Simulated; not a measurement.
# TaN: an energy map of one atom, part 2 of 2

This session takes TaN and sets out to map the energy of atom 1 (Ta) over a plane.

DFT PBEsol, scalar-relativistic, plane waves, PAW. The steps go on from the part before.

### 14 Point p = 0.225, q = 0.000

Contents of input.yaml:

```yaml
crystal:
  lattice:
    - [2.9379988584, 0.0, 0.0]
    - [-1.4689994292, 2.5443816477, 0.0]
    - [0.0, 0.0, 2.883]
  atoms:
    - { symbol: Ta, position: [0.3775483984, 0.7550967967, 0.5] }
    - { symbol: "N", position: [0.0, 0.0, 0.0] }
basis:
  ecutwfc: 420
kpoints:
  mp_grid: { grid: [18, 18, 16] }
hamiltonian:
  xc: pbesol
scf:
  occupations: { method: gaussian, width: 0.15 }
output:
  forces: true
  stress: true
  eigenvalues: true
```

Command:

```bash
dft run input.yaml --threads 1 --pin off --max-ram 2560MiB --backend cpu --events-out ev --progress --plain --runs-dir out
```

What it wrote, shortened:

```text
[...]
SCF converged after 6 iterations
Free energy (F): -10187.347869 eV
[...]
E sigma→0 (E₀):  -10187.347009 eV
Entropy (-TS):   -0.001722 eV (-0.861 meV/atom)
Fermi energy:    20.228111 eV
[...]
--- Forces (eV/Å), atoms counted from 1 ---
  atom   1  Ta     0.00000000    -2.40957030     0.00000000
  atom   2  N      0.00000000     2.40958763     0.00000000
[...]
--- Stress (GPa, compression-positive) ---
        1.255434       0.000000       0.000000
        0.000000      -2.392318       0.000000
        0.000000       0.000000       3.771538
  P = ⅓ Tr σ = 0.8782 GPa (8.782 kbar)
--- Band table (eV; the first three rows and the last of 819) ---
  k-point 0: bands = ["-48.2847", "-14.6563", "-14.3913", "-14.3782", "2.3436", "15.1478", "15.8609", "16.1431", "17.1005", "21.5569", "22.5198", "23.7864", "24.3481"]
[...]
```

It took 17 s on 1 thread of Intel Xeon Platinum 8259CL at 2.50GHz (Skylake/Cascade Lake), shared host; peak memory 0.59 GiB.

### 15 p = 0.450, q = -0.225

Changes to input.yaml since step 14:

```diff
@@ -6,3 +6,3 @@
   atoms:
-    - { symbol: Ta, position: [0.3775483984, 0.7550967967, 0.5] }
+    - { symbol: Ta, position: [0.4217634634, 0.8435269268, 0.4219562955] }
     - { symbol: "N", position: [0.0, 0.0, 0.0] }
```

Command:

```bash
dft run input.yaml --threads 1 --pin off --max-ram 2560MiB --backend cpu --events-out ev --progress --plain --runs-dir out
```

What it wrote, shortened:

```text
Warning: RAYON_NUM_THREADS=1 ignored (pool sized by the plan → 1); use --threads N
[...]
[... 4 set-up lines as earlier in the session ...]
[...]
Crystal: 2 atoms, lattice volume = 21.552 Å³
Basis set: ecut = 420 eV, 405 PW (Γ), exchange–correlation on 40×40×40 points (8 copies of the dense FFT grid, shifted against one another)
Bands: 13, of which v1, the nominal top of the filled ones, is band 9 counted from 1 (8 counted from 0)
[... 2 set-up lines as earlier in the session ...]
k-points: 1379 of 5184 (time reversal used)
[...]
SCF iter   1: F=—  HF=-10186.227967 eV  |F-HF|=—  |Δ(HF+E_count)|=         —  Δρ=1.78e-2  dr2=5.48e-2  ethr=1.77e-3  ⟨swp⟩=5.4  Hψ=91246  notcnv=0
[...]
SCF iter   6: F=-10186.216483 eV  HF=-10186.216483 eV  |F-HF|=1.07e-10  |Δ(HF+E_count)|=   5.29e-8  Δρ=7.69e-6  dr2=5.10e-9  ethr=5.56e-10  ⟨swp⟩=6.1  Hψ=84678  notcnv=0
[...]
SCF converged after 6 iterations
Free energy (F): -10186.216483 eV
[...]
E sigma→0 (E₀):  -10186.214570 eV
Entropy (-TS):   -0.003825 eV (-1.913 meV/atom)
Fermi energy:    20.307641 eV
[...]
--- Forces (eV/Å), atoms counted from 1 ---
  atom   1  Ta     0.00000000    -3.46588607     4.00334025
  atom   2  N      0.00000000     3.46589561    -4.00338546
[...]
--- Stress (GPa, compression-positive) ---
       32.111927       0.000000       0.000000
        0.000000      10.998605     -14.748878
        0.000000     -14.748883      36.217790
  P = ⅓ Tr σ = 26.4428 GPa (264.428 kbar)
--- Band table (eV; the first three rows and the last of 1379) ---
  k-point 0: bands = ["-48.1532", "-14.5994", "-14.4066", "-14.2584", "2.3203", "14.5051", "15.4341", "15.9969", "18.5341", "20.6717", "20.8977", "24.5222", "24.5847"]
[...]
```

Wall time 30 s (1 thread of Intel Xeon Platinum 8259CL at 2.50GHz (Skylake/Cascade Lake), shared host); peak memory 0.8 GiB.

### 16 At p = -0.225, q = -0.225

Changes to input.yaml since step 15:

```diff
@@ -6,3 +6,3 @@
   atoms:
-    - { symbol: Ta, position: [0.4217634634, 0.8435269268, 0.4219562955] }
+    - { symbol: Ta, position: [0.2891182683, 0.5782365366, 0.4219562955] }
     - { symbol: "N", position: [0.0, 0.0, 0.0] }
```

Command:

```bash
dft run input.yaml --threads 1 --pin off --max-ram 2560MiB --backend cpu --events-out ev --progress --plain --runs-dir out
```

What it wrote, shortened:

```text
Warning: RAYON_NUM_THREADS=1 ignored (pool sized by the plan → 1); use --threads N
[...]
[... 4 set-up lines as earlier in the session ...]
[...]
Crystal: 2 atoms, lattice volume = 21.552 Å³
Basis set: ecut = 420 eV, 405 PW (Γ), exchange–correlation on 40×40×40 points (8 copies of the dense FFT grid, shifted against one another)
Bands: 13, of which v1, the nominal top of the filled ones, is band 9 counted from 1 (8 counted from 0)
[... 2 set-up lines as earlier in the session ...]
k-points: 1379 of 5184 (time reversal used)
[...]
SCF iter   1: F=—  HF=-10186.871694 eV  |F-HF|=—  |Δ(HF+E_count)|=         —  Δρ=1.88e-2  dr2=6.97e-2  ethr=1.77e-3  ⟨swp⟩=5.3  Hψ=89530  notcnv=0
[...]
SCF iter   6: F=-10186.856552 eV  HF=-10186.856552 eV  |F-HF|=3.67e-10  |Δ(HF+E_count)|=   3.35e-8  Δρ=5.21e-6  dr2=2.06e-9  ethr=3.47e-10  ⟨swp⟩=3.0  Hψ=71310  notcnv=0
[...]
SCF converged after 6 iterations
Free energy (F): -10186.856552 eV
[...]
E sigma→0 (E₀):  -10186.856455 eV
Entropy (-TS):   -0.000192 eV (-0.096 meV/atom)
Fermi energy:    20.216776 eV
[...]
--- Forces (eV/Å), atoms counted from 1 ---
  atom   1  Ta     0.00000000     3.87998032     3.97003086
  atom   2  N      0.00000000    -3.87997595    -3.97004657
[...]
--- Stress (GPa, compression-positive) ---
        0.018312       0.000000       0.000000
        0.000000      23.352778      22.311487
        0.000000      22.311484      20.147915
  P = ⅓ Tr σ = 14.5063 GPa (145.063 kbar)
--- Band table (eV; the first three rows and the last of 1379) ---
  k-point 0: bands = ["-48.1895", "-14.6307", "-14.3494", "-14.3076", "2.3711", "14.3637", "14.9976", "15.5545", "18.6158", "21.1529", "23.2629", "24.0601", "25.0399"]
[...]
```

Run time: 29 s. Hardware: 1 thread of Intel Xeon Platinum 8259CL at 2.50GHz (Skylake/Cascade Lake), shared host; peak memory 0.8 GiB.

### 17 At p = 0.225, q = -0.225

Changes to input.yaml since step 16:

```diff
@@ -6,3 +6,3 @@
   atoms:
-    - { symbol: Ta, position: [0.2891182683, 0.5782365366, 0.4219562955] }
+    - { symbol: Ta, position: [0.3775483984, 0.7550967967, 0.4219562955] }
     - { symbol: "N", position: [0.0, 0.0, 0.0] }
```

Command:

```bash
dft run input.yaml --threads 1 --pin off --max-ram 2560MiB --backend cpu --events-out ev --progress --plain --runs-dir out
```

What it wrote, shortened:

```text
Warning: RAYON_NUM_THREADS=1 ignored (pool sized by the plan → 1); use --threads N
[...]
[... 4 set-up lines as earlier in the session ...]
[...]
Crystal: 2 atoms, lattice volume = 21.552 Å³
Basis set: ecut = 420 eV, 405 PW (Γ), exchange–correlation on 40×40×40 points (8 copies of the dense FFT grid, shifted against one another)
Bands: 13, of which v1, the nominal top of the filled ones, is band 9 counted from 1 (8 counted from 0)
[... 2 set-up lines as earlier in the session ...]
k-points: 1379 of 5184 (time reversal used)
[...]
SCF iter   1: F=—  HF=-10186.960671 eV  |F-HF|=—  |Δ(HF+E_count)|=         —  Δρ=1.87e-2  dr2=6.91e-2  ethr=1.77e-3  ⟨swp⟩=5.3  Hψ=88863  notcnv=0
[...]
SCF iter   6: F=-10186.945965 eV  HF=-10186.945965 eV  |F-HF|=1.68e-9  |Δ(HF+E_count)|=   8.70e-8  Δρ=7.88e-6  dr2=6.98e-9  ethr=5.56e-10  ⟨swp⟩=6.2  Hψ=85676  notcnv=0
[...]
SCF converged after 6 iterations
Free energy (F): -10186.945965 eV
[...]
E sigma→0 (E₀):  -10186.945179 eV
Entropy (-TS):   -0.001571 eV (-0.786 meV/atom)
Fermi energy:    20.362897 eV
[...]
--- Forces (eV/Å), atoms counted from 1 ---
  atom   1  Ta     0.00000000    -2.64811600     3.68684381
  atom   2  N      0.00000000     2.64812481    -3.68691214
[...]
--- Stress (GPa, compression-positive) ---
       17.186654       0.000000       0.000000
        0.000000       3.141902     -12.689257
        0.000000     -12.689256      15.954125
  P = ⅓ Tr σ = 12.0942 GPa (120.942 kbar)
--- Band table (eV; the first three rows and the last of 1379) ---
  k-point 0: bands = ["-48.1946", "-14.5998", "-14.3634", "-14.3073", "2.3537", "14.5862", "15.1472", "15.4639", "18.5337", "21.6743", "22.1133", "24.2473", "24.8009"]
[...]
```

It took 30 s on 1 thread of Intel Xeon Platinum 8259CL at 2.50GHz (Skylake/Cascade Lake), shared host; peak memory 0.8 GiB.

### 18 All points together

Energy above the undisturbed cell in eV/cell; points alike by symmetry are filled in, and a dash was not computed:

| p \ q | -0.450 | -0.225 | 0.000 | 0.225 | 0.450 |
| --- | --- | --- | --- | --- | --- |
| -0.450 | 4.343 | 2.183 | 1.464 | 2.183 | 4.343 |
| -0.225 | 2.149 | 0.783 | 0.351 | 0.783 | 2.149 |
| 0.000 | 1.558 | 0.369 | 0.000 | 0.369 | 1.558 |
| 0.225 | 1.964 | 0.694 | 0.292 | 0.694 | 1.964 |
| 0.450 | 2.794 | 1.423 | 0.978 | 1.423 | 2.794 |

Pressure in GPa:

```
 p \ q  -0.450  -0.225  0.000  0.225  0.450
-0.450    88.9    44.9   29.3   44.9   88.9
-0.225    47.7    14.5    2.9   14.5   47.7
 0.000    36.2     5.7   -4.9    5.7   36.2
 0.225    44.2    12.1    0.9   12.1   44.2
 0.450    61.2    26.4   14.3   26.4   61.2
```

Gap on the mesh in eV:

```csv
p \ q,-0.450,-0.225,0.000,0.225,0.450
-0.450,0.00,0.00,0.00,0.00,0.00
-0.225,0.00,0.22,0.00,0.22,0.00
0.000,0.00,0.00,0.00,0.00,0.00
0.225,0.00,0.00,0.00,0.00,0.00
0.450,0.00,0.00,0.00,0.00,0.00
```

### 19 Results

The summary covers parts 1 to 2.

| quantity | value |
| --- | --- |
| highest point | 4.343 eV/cell at (p, q) = (-0.450, -0.450) |
| lowest point away from the origin | 0.292 eV/cell at (0.225, 0.000) |

What this shows: The undisturbed cell is the lowest computed point. Read as harmonic, the points at ±0.225 Å give force constants of 12.70 eV/Å² along p and 14.56 eV/Å² along q: the atom moves more easily along p. The gap on the mesh runs from 0.00 to 0.22 eV over the map. Spin-orbit coupling is left out, which matters for the bands of Ta. Where forces pass 15 eV/Å atoms stand far too close, the PAW spheres overlap strongly and those numbers are rough.
